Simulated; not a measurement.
# LaIrSi (LaSiIr-type): from the first guess to the electronic structure, part 2 of 4

Aim: bring LaIrSi (LaSiIr-type) to zero pressure, then compute its bands, density of states and charges.

DFT r²SCAN, scalar-relativistic, plane waves, PAW (the target; the first runs use scalar-relativistic PBE).

### 3 First run at r²SCAN

The input, input.yaml:

```yaml
crystal:
  lattice:
    - [6.4322155658, 0.0, 0.0]
    - [0.0, 6.4322155658, 0.0]
    - [0.0, 0.0, 6.4322155658]
  atoms:
    - { symbol: La, position: [0.1353986777, 0.1353986777, 0.1353986777] }
    - { symbol: La, position: [0.3646013223, 0.8646013223, 0.6353986777] }
    - { symbol: La, position: [0.6353986777, 0.3646013223, 0.8646013223] }
    - { symbol: La, position: [0.8646013223, 0.6353986777, 0.3646013223] }
    - { symbol: Si, position: [0.8400976884, 0.8400976884, 0.8400976884] }
    - { symbol: Si, position: [0.6599023116, 0.1599023116, 0.3400976884] }
    - { symbol: Si, position: [0.3400976884, 0.6599023116, 0.1599023116] }
    - { symbol: Si, position: [0.1599023116, 0.3400976884, 0.6599023116] }
    - { symbol: Ir, position: [0.4243670713, 0.4243670713, 0.4243670713] }
    - { symbol: Ir, position: [0.0756329287, 0.5756329287, 0.9243670713] }
    - { symbol: Ir, position: [0.9243670713, 0.0756329287, 0.5756329287] }
    - { symbol: Ir, position: [0.5756329287, 0.9243670713, 0.0756329287] }
basis:
  ecutwfc: 500
  ecutrho_ratio: 4
kpoints:
  mp_grid: { grid: [4, 4, 4] }
hamiltonian:
  xc: r2scan
scf:
  occupations: { method: gaussian, width: 0.05 }
output:
  forces: true
  stress: true
  eigenvalues: true
relax:
  f_tol: 0.02
  max_steps: 40
```

Run with:

```sh
$ dft run input.yaml --threads 4 --pin off --max-ram 8192MiB --backend cpu --events-out ev --progress --plain --runs-dir out
```

What it wrote:

```text
Warning: output.stress: scf.convergence.dr2_threshold = 1e-7 eV (the SCF's general default) is looser than the 1.2e-9 eV advised for a printed stress (1e-10 eV for each atom of the cell: 12). What an SCF threshold leaves in a stress goes as its square root, and in the free energy as the threshold itself, and one threshold admits the most on a small cell: of the crystals measured, under no hybrid functional and no lock of the moments, on runs that ended without the residual-converged pass, on stresses that held no estimate of that error, the worst erred by over 100 MPa in a component at 1e-7 eV an atom and by under 5 at 1e-10. Every solve of this run answers to scf.convergence.dr2_threshold, and the tensor of one is reported: a single SCF on the reported geometry and on this run's grids (its basis.xc_grid and basis.ecutrho_ratio typed), with scf.convergence.dr2_threshold at 1.2e-9 eV or tighter, prints it and tightens no other solve. Else set scf.convergence.dr2_threshold to 1.2e-9 eV or tighter. The threshold is an SCF's pass mark: one that does not reach it within its budget of iterations ends unconverged, or closes short of it on a stop that the run arms, and scf.convergence.dr2_threshold's page says what that costs each kind of run
Warning: RAYON_NUM_THREADS=4 ignored (pool sized by the plan → 4); use --threads N
Engine: dft, x86_64-unknown-linux-gnu
Pseudopotentials: kind: paw
Pseudopotential: La, paw, valence charge 11, recommended cutoff 500 eV (meta_gga), La.paw
Pseudopotential: Si, paw, valence charge 4, recommended cutoff 500 eV (meta_gga), Si.paw
Pseudopotential: Ir, paw, valence charge 17, recommended cutoff 500 eV (meta_gga), Ir.paw
Functional definition: r2SCAN
  parameter k0 = 0.174
  parameter k1 = 0.065
  parameter a1 = 4.9479
  exchange = r2scan_x(k0 = k0, k1 = k1, a1 = a1)
  correlation = r2scan_c
Crystal: 12 atoms, lattice volume = 266.123 Å³
Basis set: ecut = 500 eV, 6763 PW (Γ), exchange–correlation on 192×192×192 points (64 copies of the dense FFT grid, shifted against one another)
Bands: 77, of which v1, the nominal top of the filled ones, is band 64 counted from 1 (63 counted from 0)
Symmetry: 12 space group operations
Space group: P213 (ITA 198), of the structure as read, at distance tolerance 6.4e-5 Å
k-points: 11 of 64 (time reversal used)
Non-local potential: La, projectors of the file, l = 0: 3, l = 1: 2, l = 2: 2, l = 3: 3
Non-local potential: Si, projectors of the file, l = 0: 2, l = 1: 2, l = 2: 2
Non-local potential: Ir, projectors of the file, l = 0: 3, l = 1: 2, l = 2: 2, l = 3: 1
PAW form: soft (Blöchl's): semilocal exchange-correlation on the pseudo side does not see the compensation charge
PAW frozen core: La, regenerated for the run's functional (the file was generated under x = pbe(κ = 0.804, μ = 0.2195149727645171), c = pbe(β = 0.06672455060314922))
PAW frozen core: Si, regenerated for the run's functional (the file was generated under x = pbe(κ = 0.804, μ = 0.2195149727645171), c = pbe(β = 0.06672455060314922))
PAW frozen core: Ir, regenerated for the run's functional (the file was generated under x = pbe(κ = 0.804, μ = 0.2195149727645171), c = pbe(β = 0.06672455060314922))
PAW one-centre angular grid: La, 974 points (default); XC on 160 Gauss nodes
PAW one-centre angular grid: Si, 302 points (default); XC on 160 Gauss nodes
PAW one-centre angular grid: Ir, 590 points (default); XC on 160 Gauss nodes
Initial density: superposition of atomic densities (neutral atoms: chi_scale 0, normalization atom), corrected by the library's trained network
Initial wavefunctions: pseudopotential atomic-orbital guess
Functional: x = r2scan, c = r2scan; τ floored in thin density (d = 2e-4 eV/Å³)
SCF iter   1: F=—  HF=-75423.012213 eV  |F-HF|=—  |Δ(HF+E_count)|=         —  Δρ=1.68e-2  dr2=1.75e0  dr2_τ=3.67e-1  ethr=1.77e-3  ⟨swp⟩=6.8  Hψ=3584  notcnv=0  defer=2
preconditioner: auto → Kerker (q_TF=auto, 2.415 Å⁻¹)  [metal: Δε(μ)=0.041 eV  Ē_g=9.011 eV  σ=0.050 eV  W_gap=0.40  n_scr=80 (ndim 8)  ℏωp=21.4 eV  f_vac=0.000  D(μ)=7.05/eV (n_scr^D=56)]
SCF iter   2: F=—  HF=-75422.991323 eV  |F-HF|=—  |Δ(HF+E_count)|=   2.09e-2  Δρ=5.59e-3  dr2=1.21e-1  dr2_τ=7.91e-2  ethr=1.37e-3  ⟨swp⟩=3.2  Hψ=1397  notcnv=0  defer=80
preconditioner: auto → Resta (q_TF=auto, 2.415 Å⁻¹)  ε∞=6.8  [insulator: Δε(μ)=0.049 eV  Ē_g=8.869 eV  σ=0.050 eV  W_gap=0.50  n_scr=80 (ndim 8)  ℏωp=21.4 eV  f_vac=0.000  D(μ)=8.79/eV (n_scr^D=80)  ε∞_Penn≈6.8]
SCF iter   3: F=—  HF=-75422.989620 eV  |F-HF|=—  |Δ(HF+E_count)|=   1.70e-3  Δρ=2.61e-3  dr2=3.08e-2  dr2_τ=1.64e-3  ethr=9.49e-5  ⟨swp⟩=3.9  Hψ=1419  notcnv=0  defer=80
SCF iter   4: F=—  HF=-75422.988404 eV  |F-HF|=—  |Δ(HF+E_count)|=   1.22e-3  Δρ=7.18e-4  dr2=1.36e-3  dr2_τ=1.33e-4  ethr=2.41e-5  ⟨swp⟩=3.1  Hψ=1217  notcnv=0  defer=80
SCF iter   5: F=—  HF=-75422.989132 eV  |F-HF|=—  |Δ(HF+E_count)|=   7.29e-4  Δρ=2.18e-4  dr2=2.88e-4  dr2_τ=1.83e-5  ethr=1.06e-6  ⟨swp⟩=2.1  Hψ=1422  notcnv=0  defer=80
SCF iter   6: F=—  HF=-75422.989131 eV  |F-HF|=—  |Δ(HF+E_count)|=   1.27e-6  Δρ=4.51e-5  dr2=1.12e-5  dr2_τ=1.01e-6  ethr=2.25e-7  ⟨swp⟩=2.0  Hψ=1074  notcnv=0  defer=80
SCF iter   7: F=-75422.989131 eV  HF=-75422.989131 eV  |F-HF|=8.48e-7  |Δ(HF+E_count)|=   4.21e-7  Δρ=1.57e-5  dr2=1.44e-6  dr2_τ=4.07e-8  ethr=7.81e-9  ⟨swp⟩=18.4  Hψ=4663  notcnv=0
SCF 1 converged in 7 iterations: F = -75422.989131 eV  dr2 = 1.44e-6
relax step   1: F+E_penalty+E_count = -75422.98913065 eV  Δ(F+E_penalty+E_count) = +0.000e0 eV  max|allowed force component| = 6.392e-2 eV/Å  Δτ_max = 0.0000 Å  (7 SCF iters, dr2 threshold 1.00e-5 eV, accepted)
Initial density: handed on by an earlier stage of this run
Initial wavefunctions: those handed on with the density
iter 1 solved again at ethr=6.02e-6 eV; its pass at ethr=3.10e-3 eV (dr2=7.70e-3 eV) is discarded
SCF iter   1: F=—  HF=-75422.981893 eV  |F-HF|=—  |Δ(HF+E_count)|=         —  Δρ=1.30e-3  dr2=8.12e-3  dr2_τ=5.99e-3  ethr=6.02e-6  ⟨swp⟩=2.0  Hψ=2527  notcnv=0  defer=81
preconditioner: auto → Kerker (q_TF=auto, 2.415 Å⁻¹)  [metal: Δε(μ)=0.028 eV  Ē_g=8.801 eV  σ=0.050 eV  W_gap=0.31  n_scr=80 (ndim 8)  ℏωp=21.4 eV  f_vac=0.000  D(μ)=8.52/eV (n_scr^D=80)]
SCF iter   2: F=—  HF=-75422.999349 eV  |F-HF|=—  |Δ(HF+E_count)|=   1.75e-2  Δρ=7.12e-4  dr2=2.14e-3  dr2_τ=1.22e-4  ethr=6.02e-6  ⟨swp⟩=2.0  Hψ=1292  notcnv=0  defer=81
SCF iter   3: F=—  HF=-75422.999123 eV  |F-HF|=—  |Δ(HF+E_count)|=   2.26e-4  Δρ=3.04e-4  dr2=6.10e-4  dr2_τ=1.03e-4  ethr=1.67e-6  ⟨swp⟩=2.1  Hψ=1118  notcnv=0  defer=81
SCF iter   4: F=—  HF=-75422.999073 eV  |F-HF|=—  |Δ(HF+E_count)|=   5.02e-5  Δρ=1.05e-4  dr2=4.40e-5  dr2_τ=1.47e-6  ethr=4.77e-7  ⟨swp⟩=2.0  Hψ=1116  notcnv=0  defer=81
SCF iter   5: F=—  HF=-75422.999464 eV  |F-HF|=—  |Δ(HF+E_count)|=   3.92e-4  Δρ=4.16e-5  dr2=4.36e-6  dr2_τ=7.38e-7  ethr=3.44e-8  ⟨swp⟩=2.0  Hψ=1293  notcnv=0  defer=81
SCF iter   6: F=—  HF=-75422.999466 eV  |F-HF|=—  |Δ(HF+E_count)|=   2.10e-6  Δρ=8.10e-6  dr2=1.98e-7  dr2_τ=9.60e-9  ethr=3.40e-9  ⟨swp⟩=2.0  Hψ=1117  notcnv=0  defer=81
SCF iter   7: F=-75422.999467 eV  HF=-75422.999467 eV  |F-HF|=1.06e-8  |Δ(HF+E_count)|=   2.08e-7  Δρ=2.45e-6  dr2=1.72e-8  dr2_τ=1.06e-9  ethr=7.81e-11  ⟨swp⟩=14.8  Hψ=4189  notcnv=0
SCF 2 converged in 7 iterations: F = -75422.999467 eV  dr2 = 1.72e-8
relax step   2: F+E_penalty+E_count = -75422.99946653 eV  Δ(F+E_penalty+E_count) = -1.034e-2 eV  max|allowed force component| = 2.378e-2 eV/Å  Δτ_max = 0.0212 Å  (7 SCF iters, accepted)
SCF iter   1: F=—  HF=-75422.960366 eV  |F-HF|=—  |Δ(HF+E_count)|=         —  Δρ=1.81e-3  dr2=1.43e-2  dr2_τ=1.95e-2  ethr=8.25e-5  ⟨swp⟩=4.0  Hψ=1864  notcnv=0  defer=81
preconditioner: auto → Kerker (q_TF=auto, 2.415 Å⁻¹)  [metal: Δε(μ)=0.048 eV  Ē_g=8.818 eV  σ=0.050 eV  W_gap=0.44  n_scr=80 (ndim 8)  ℏωp=21.4 eV  f_vac=0.000  D(μ)=8.12/eV (n_scr^D=56)]
SCF iter   2: F=—  HF=-75423.002582 eV  |F-HF|=—  |Δ(HF+E_count)|=   4.22e-2  Δρ=9.08e-4  dr2=3.00e-3  dr2_τ=2.55e-4  ethr=1.12e-5  ⟨swp⟩=2.0  Hψ=1561  notcnv=0  defer=81
SCF iter   3: F=—  HF=-75423.002307 eV  |F-HF|=—  |Δ(HF+E_count)|=   2.75e-4  Δρ=3.70e-4  dr2=8.78e-4  dr2_τ=1.17e-4  ethr=2.34e-6  ⟨swp⟩=2.5  Hψ=1250  notcnv=0  defer=81
SCF iter   4: F=—  HF=-75423.002208 eV  |F-HF|=—  |Δ(HF+E_count)|=   9.96e-5  Δρ=1.24e-4  dr2=6.89e-5  dr2_τ=2.28e-6  ethr=6.86e-7  ⟨swp⟩=2.0  Hψ=1077  notcnv=0  defer=81
SCF iter   5: F=—  HF=-75423.002596 eV  |F-HF|=—  |Δ(HF+E_count)|=   3.88e-4  Δρ=5.62e-5  dr2=6.42e-6  dr2_τ=1.12e-6  ethr=5.39e-8  ⟨swp⟩=2.0  Hψ=1292  notcnv=0  defer=81
SCF iter   6: F=—  HF=-75423.002599 eV  |F-HF|=—  |Δ(HF+E_count)|=   3.47e-6  Δρ=1.02e-5  dr2=2.54e-7  dr2_τ=1.21e-8  ethr=5.02e-9  ⟨swp⟩=2.0  Hψ=1126  notcnv=0  defer=81
SCF iter   7: F=-75423.002600 eV  HF=-75423.002600 eV  |F-HF|=1.92e-8  |Δ(HF+E_count)|=   3.60e-7  Δρ=3.35e-6  dr2=3.23e-8  dr2_τ=1.63e-9  ethr=7.81e-11  ⟨swp⟩=16.2  Hψ=4333  notcnv=0
SCF 3 converged in 7 iterations: F = -75423.002600 eV  dr2 = 3.23e-8
relax step   3: F+E_penalty+E_count = -75423.00259979 eV  Δ(F+E_penalty+E_count) = -3.133e-3 eV  max|allowed force component| = 6.988e-3 eV/Å  Δτ_max = 0.0299 Å  (7 SCF iters, accepted)
iter 1 solved again at ethr=2.48e-11 eV; its pass at ethr=3.10e-3 eV (dr2=3.17e-8 eV) is discarded
SCF iter   1: F=—  HF=-75423.002600 eV  |F-HF|=—  |Δ(HF+E_count)|=         —  Δρ=3.35e-6  dr2=3.23e-8  dr2_τ=1.63e-9  ethr=2.48e-11  ⟨swp⟩=1.0  Hψ=2376  notcnv=0
preconditioner: auto → Kerker (q_TF=auto, 2.415 Å⁻¹)  [metal: Δε(μ)=0.049 eV  Ē_g=8.813 eV  σ=0.050 eV  W_gap=0.45  n_scr=80 (ndim 8)  ℏωp=21.4 eV  f_vac=0.000  D(μ)=8.08/eV (n_scr^D=56)]
SCF iter   2: F=-75423.002600 eV  HF=-75423.002600 eV  |F-HF|=9.43e-9  |Δ(HF+E_count)|=   1.63e-8  Δρ=2.25e-6  dr2=1.46e-8  dr2_τ=6.51e-10  ethr=2.48e-11  ⟨swp⟩=3.6  Hψ=2164  notcnv=0
SCF 4 converged in 2 iterations: F = -75423.002600 eV  dr2 = 1.46e-8
SCF converged after 2 iterations
Free energy (F): -75423.002600 eV
Harris-Foulkes:  -75423.002600 eV  (|F-HF|=9.43e-9)
Internal energy: -75422.992505 eV  (E = F + TS)
E sigma→0 (E₀):  -75422.997552 eV
Entropy (-TS):   -0.010095 eV (-0.841 meV/atom)
Fermi energy:    13.333943 eV
--- Per-component energies (eV) ---
  E_band       = -1133.516371
  E_kinetic    = 3429.908160
  E_local      = -9534.478274  (includes V_loc(G=0)·N_el)
  E_nonlocal   = 776.422648
  E_hartree    = 3738.857318
  E_xc         = -1760.895773
  E_vxc        = -2183.427023  (∫ρ·V_xc dr)
  E_paw        = -60830.461551  (= ΣΔE_a)
  E_vpaw       = -1225.430357  (= ΣTr[D̂ρ^β])
  E_aug_tail   = -0.000078  (compensation charges beyond the density's cutoff)
  E_vtau       = 125.774241  (kinetic-family band-sum trace: ∫τ·v_τ [+ j·A + Jᵃ·Aᵃ] dr)
  E_ewald      = -11241.045698
  E_core_change = -1.299256  (= ΣΔE_core)
  E_smearing   = -0.010095  (= −TS)
  E_closure    = -0.000000  (closes the sum)
  Σ components = -75423.002600   (vs F -75423.002600, Δ=0.00e0)
--- Forces (eV/Å), atoms counted from 1 ---
  atom   1  La    -0.00658793    -0.00658793    -0.00658793
  atom   2  La     0.00658793     0.00658793    -0.00658793
  atom   3  La    -0.00658793     0.00658793     0.00658793
  atom   4  La     0.00658793    -0.00658793     0.00658793
  atom   5  Si     0.00691450     0.00691450     0.00691450
  atom   6  Si    -0.00691450    -0.00691450     0.00691450
  atom   7  Si     0.00691450    -0.00691450    -0.00691450
  atom   8  Si    -0.00691450     0.00691450    -0.00691450
  atom   9  Ir    -0.00698253    -0.00698253    -0.00698253
  atom  10  Ir     0.00698253     0.00698253    -0.00698253
  atom  11  Ir    -0.00698253     0.00698253     0.00698253
  atom  12  Ir     0.00698253    -0.00698253     0.00698253
  max |Σ_I F_I| component: 6.33e-17 eV/Å
--- Stress (GPa, compression-positive) ---
       -1.018257       0.000000       0.000000
        0.000000      -1.018257       0.000000
        0.000000       0.000000      -1.018257
  P = ⅓ Tr σ = -1.0183 GPa (-10.183 kbar)
--- Band table (eV; the first three rows and the last of 11) ---
  k-point 0: bands = ["-80.1301", "-80.1300", "-80.1300", "-80.1300", "-36.5378", "-36.5378", "-36.5378", "-36.5344", "-36.5344", "-36.5335", "-36.5335", "-36.5335", "-36.3016", "-36.3016", "-36.3016", "-36.2996", "-20.3952", "-20.3175", "-20.3175", "-20.3175", "-3.9092", "-3.9092", "-3.9092", "-3.8230", "-3.8230", "-3.8230", "-3.6188", "-3.6188", "-3.4964", "-3.4964", "-3.4964", "-3.4825", "3.4470", "5.1794", "5.1794", "5.1794", "8.3439", "8.3439", "8.3439", "9.1902", "9.1902", "9.1902", "9.8493", "9.8493", "10.0111", "10.0111", "10.0111", "10.5731", "10.5731", "10.5731", "10.7786", "10.7786", "10.7973", "11.2164", "11.2164", "11.2164", "11.7638", "11.7638", "11.7638", "11.7921", "12.8628", "12.8628", "12.8628", "13.3394", "13.3394", "14.4050", "14.4050", "14.4050", "14.5887", "14.5887", "14.5887", "15.2138", "15.5963", "15.6640", "15.6640", "15.7626", "15.7626"]
  k-point 1: bands = ["-80.1301", "-80.1300", "-80.1300", "-80.1300", "-36.5385", "-36.5381", "-36.5365", "-36.5343", "-36.5341", "-36.5339", "-36.5338", "-36.5334", "-36.3019", "-36.3017", "-36.3011", "-36.2999", "-20.3861", "-20.3371", "-20.3151", "-20.3092", "-3.9720", "-3.9409", "-3.8952", "-3.8429", "-3.8063", "-3.7123", "-3.6314", "-3.5859", "-3.5247", "-3.5090", "-3.5053", "-3.5007", "3.6918", "4.7584", "5.2271", "5.4225", "8.0325", "8.3961", "8.6816", "8.9495", "9.1358", "9.3536", "9.4904", "9.7960", "10.0242", "10.0252", "10.2112", "10.4262", "10.6521", "10.7121", "10.7308", "10.8276", "10.9959", "11.1123", "11.1960", "11.2209", "11.3066", "11.7481", "12.3057", "12.4037", "12.4842", "12.5930", "12.7937", "12.9685", "13.3830", "14.1420", "14.3984", "14.4189", "14.4708", "14.6715", "15.0171", "15.2814", "15.5821", "15.6642", "15.6731", "15.7137", "15.7374"]
  k-point 2: bands = ["-80.1300", "-80.1300", "-80.1300", "-80.1300", "-36.5385", "-36.5385", "-36.5351", "-36.5351", "-36.5341", "-36.5341", "-36.5337", "-36.5337", "-36.3019", "-36.3019", "-36.3004", "-36.3004", "-20.3633", "-20.3633", "-20.3104", "-20.3104", "-3.9804", "-3.9804", "-3.8873", "-3.8873", "-3.7024", "-3.7024", "-3.6052", "-3.6052", "-3.5273", "-3.5273", "-3.5209", "-3.5209", "4.2345", "4.2345", "5.3659", "5.3659", "8.1505", "8.1505", "8.7990", "8.7990", "9.2472", "9.2472", "9.6233", "9.6233", "10.0445", "10.0445", "10.2389", "10.2389", "10.7747", "10.7747", "10.8547", "10.8547", "10.8974", "10.8974", "11.3074", "11.3074", "11.5309", "11.5309", "12.1845", "12.1845", "12.6528", "12.6528", "12.8167", "12.8167", "13.8859", "13.8859", "14.2664", "14.2664", "14.4421", "14.4421", "15.4476", "15.4476", "15.5942", "15.5942", "15.6527", "15.6527", "15.8028"]
  k-point 10: bands = ["-80.1300", "-80.1300", "-80.1300", "-80.1300", "-36.5373", "-36.5373", "-36.5373", "-36.5373", "-36.5334", "-36.5334", "-36.5334", "-36.5334", "-36.3011", "-36.3011", "-36.3011", "-36.3011", "-20.3365", "-20.3365", "-20.3365", "-20.3365", "-3.9983", "-3.9983", "-3.9983", "-3.9983", "-3.6173", "-3.6173", "-3.6173", "-3.6173", "-3.5089", "-3.5089", "-3.5089", "-3.5089", "4.8891", "4.8891", "4.8891", "4.8891", "9.0316", "9.0316", "9.0316", "9.0316", "9.1679", "9.1679", "9.1679", "9.1679", "9.5649", "9.5649", "9.5649", "9.5649", "10.6220", "10.6220", "10.6220", "10.6220", "11.0062", "11.0062", "11.0062", "11.0062", "11.4591", "11.4591", "11.4591", "11.4591", "13.7948", "13.7948", "13.7948", "13.7948", "13.9591", "13.9591", "13.9591", "13.9591", "15.0903", "15.0903", "15.0903", "15.0903", "15.6495", "15.6495", "15.6495", "15.6495", "15.7627"]
--- Relaxed structure (3 steps of the walk, 3 accepted, 0 SCFs on fresh bases) ---
  F+E_penalty+E_count = -75423.00259979 eV   max|allowed force component| = 6.988e-3 eV/Å
  atoms:
    - { symbol: La, position: [0.13986653104193114, 0.13986653104193114, 0.13986653104193114] }
    - { symbol: La, position: [0.3601334689580689, 0.8601334689580689, 0.6398665310419313] }
    - { symbol: La, position: [0.6398665310419313, 0.3601334689580689, 0.8601334689580689] }
    - { symbol: La, position: [0.8601334689580689, 0.6398665310419313, 0.3601334689580689] }
    - { symbol: Si, position: [0.843243138079429, 0.843243138079429, 0.843243138079429] }
    - { symbol: Si, position: [0.6567568619205711, 0.1567568619205712, 0.34324313807942886] }
    - { symbol: Si, position: [0.34324313807942886, 0.6567568619205711, 0.1567568619205712] }
    - { symbol: Si, position: [0.1567568619205712, 0.34324313807942886, 0.6567568619205711] }
    - { symbol: Ir, position: [0.4241510865663655, 0.4241510865663655, 0.4241510865663655] }
    - { symbol: Ir, position: [0.07584891343363445, 0.5758489134336345, 0.9241510865663657] }
    - { symbol: Ir, position: [0.9241510865663657, 0.07584891343363445, 0.5758489134336345] }
    - { symbol: Ir, position: [0.5758489134336345, 0.9241510865663657, 0.07584891343363445] }
```

Wall time 56 s (4 threads of Intel Xeon Platinum 8259CL at 2.50GHz (Skylake/Cascade Lake), shared host); peak memory 1.4 GiB.

How the relaxation went:

```csv
step,energy from step 1 (meV/atom),largest force component (eV/Å)
1,0.0,0.064
2,-0.9,0.024
3,-1.1,0.007
```

Step 1 is the start. The run keeps the 12 symmetry operations that it found, so it can't reach a distortion that breaks them.

Result: volume 22.177 Å³/atom, pressure -1.02 GPa, metallic.

(Continued in part 3 of 4.)
